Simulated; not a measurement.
Crystal: TaCo.

```
Ta Co
1.0
     3.06840    0.00000    0.00000
     0.00000    3.06840    0.00000
     0.00000    0.00000    3.06840
Ta Co
1 1
Direct
  0.00000 0.00000 0.00000
  0.50000 0.50000 0.50000
```

The cell comes from a database or a generator and needn't be the stable form of this composition.

Alike in all runs: program unnamed; functional PBEsol; potentials or basis built-in PAW; cutoff 420 eV (not typed: the program's choice for these potentials); k mesh 7 × 7 × 7; occupations fermi-dirac, width 0.05 eV.

Only the start or the spin constraint differs. Which run ends lowest in energy?
A. collinear spin, ferromagnetic start of up to 1 μB; fixed moment 1
B. collinear spin, ferromagnetic start of up to 2 μB; fixed moment 2
C. collinear spin, program default start; fixed moment 0
D. collinear spin, ferromagnetic start of up to 0.5 μB; fixed moment 0.5
E. collinear spin, ferromagnetic start of up to 1.5 μB; fixed moment 1.5
F. collinear spin, ferromagnetic start of up to 2.5 μB; fixed moment 2.5

E.

```csv
start,free energy over the lowest (meV/atom),net moment (μB),site or absolute moments (μB),gap
"collinear spin, ferromagnetic start of up to 4 μB; fixed moment 4",1005.1,4.00,Ta +0.99; Co +2.23,-
"collinear spin, ferromagnetic start of up to 0.5 μB; fixed moment 0.5",13.7,0.50,Ta +0.02; Co +0.47,-
"collinear spin, ferromagnetic start of up to 3 μB; fixed moment 3",388.5,3.00,Ta +0.62; Co +1.90,-
"collinear spin, ferromagnetic start of up to 1 μB; fixed moment 1",11.6,1.00,Ta +0.06; Co +0.92,-
"collinear spin, ferromagnetic start of up to 2 μB; fixed moment 2",19.2,2.00,Ta +0.30; Co +1.54,-
"collinear spin, program default start; fixed moment 0",11.1,0.00,-,-
"collinear spin, ferromagnetic start of up to 2.5 μB; fixed moment 2.5",159.4,2.50,Ta +0.47; Co +1.70,-
"collinear spin, ferromagnetic start of up to 1.5 μB; fixed moment 1.5",0.0,1.50,Ta +0.14; Co +1.31,-
```

All polarised runs hold their moment fixed, so the table maps the energy against it. A still lower state may exist.

Caveats: the total moment is fixed, so each spin has its own Fermi level.

Timing: 8 timed runs behind this (PBEsol single point; inputs of 2 atoms) needed 1.4 to 3.3 s of wall time each (median 3 s), on 2 threads of AMD EPYC 7R43 (Zen 3). Launch command: `dft run input.yaml --threads 2 --pin off --max-ram 5632MiB --backend cpu --events-out ev --progress --plain --runs-dir out`. The hosts were shared with other jobs. The program was a development build.
